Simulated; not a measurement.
MoRu:

```xyz
2
Lattice="2.7774 0.0000 0.0000 -1.3887 2.4053 0.0000 0.0000 0.0000 4.4637" Properties=species:S:1:pos:R:3 pbc="T T T"
Ru    0.0000    1.6035    2.2319
Mo    1.3887    0.8018    0.0000
```

The cell comes from a database or a generator and needn't be the stable form of this composition.

```yaml
Program: an electronic-structure code
Task: relaxation of cell and atoms
Functional: r2SCAN
Dispersion: D3(BJ)-ATM
Potentials_or_basis: built-in PAW
Cutoff: "500 eV (not typed: the program's choice for these potentials)"
k_mesh: 11 × 11 × 6
Occupations: fermi-dirac, width 0.05 eV
Spin: no spin polarisation
```

At the start: volume 14.91 Å³/atom.

How do energy, volume and symmetry change on relaxing?

It ends after 5 steps and the volume is 14.45 Å³/atom (-3.1 %); space group P-6m2 (No. 187, to 0.05 Å).

Step by step:
| step | energy change (eV) | largest force (eV/Å) | volume (Å³) |
| --- | --- | --- | --- |
| 1 | 0.0000 | 0.0000 | 29.82 |
| 2 | -0.0274 | 0.0000 | 28.98 |
| 3 | -0.0277 | 0.0000 | 28.89 |
| 4 | -0.0277 | 0.0000 | 28.89 |
| 5 | -0.0272 | 0.0000 | 28.89 |

Final structure:
```
Ru Mo
1.0
     2.75322    0.00000    0.00000
    -1.37661    2.38436    0.00000
     0.00000    0.00000    4.40128
Ru Mo
1 1
Direct
  0.33333 0.66667 0.50000
  0.66667 0.33333 0.00000
```

Caveat: the plane-wave basis is chosen anew once the cell has moved, so the energies of steps on either side of that aren't comparable; pairwise dispersion overbinds metals, which lowers pressure and volume; the PAW data sets come from PBE, with cores solved anew for the run's functional, which leaves a small shift of forces and pressure.

The run behind this (2 atoms in its input) took 34 s of wall time on 2 threads of Arm Neoverse V1, with a peak memory of 0.45 GiB. Launch command: `dft run input.yaml --threads 2 --pin off --max-ram 5632MiB --backend cpu --events-out ev --progress --plain --runs-dir out`. The host was shared, and the program was a development build.
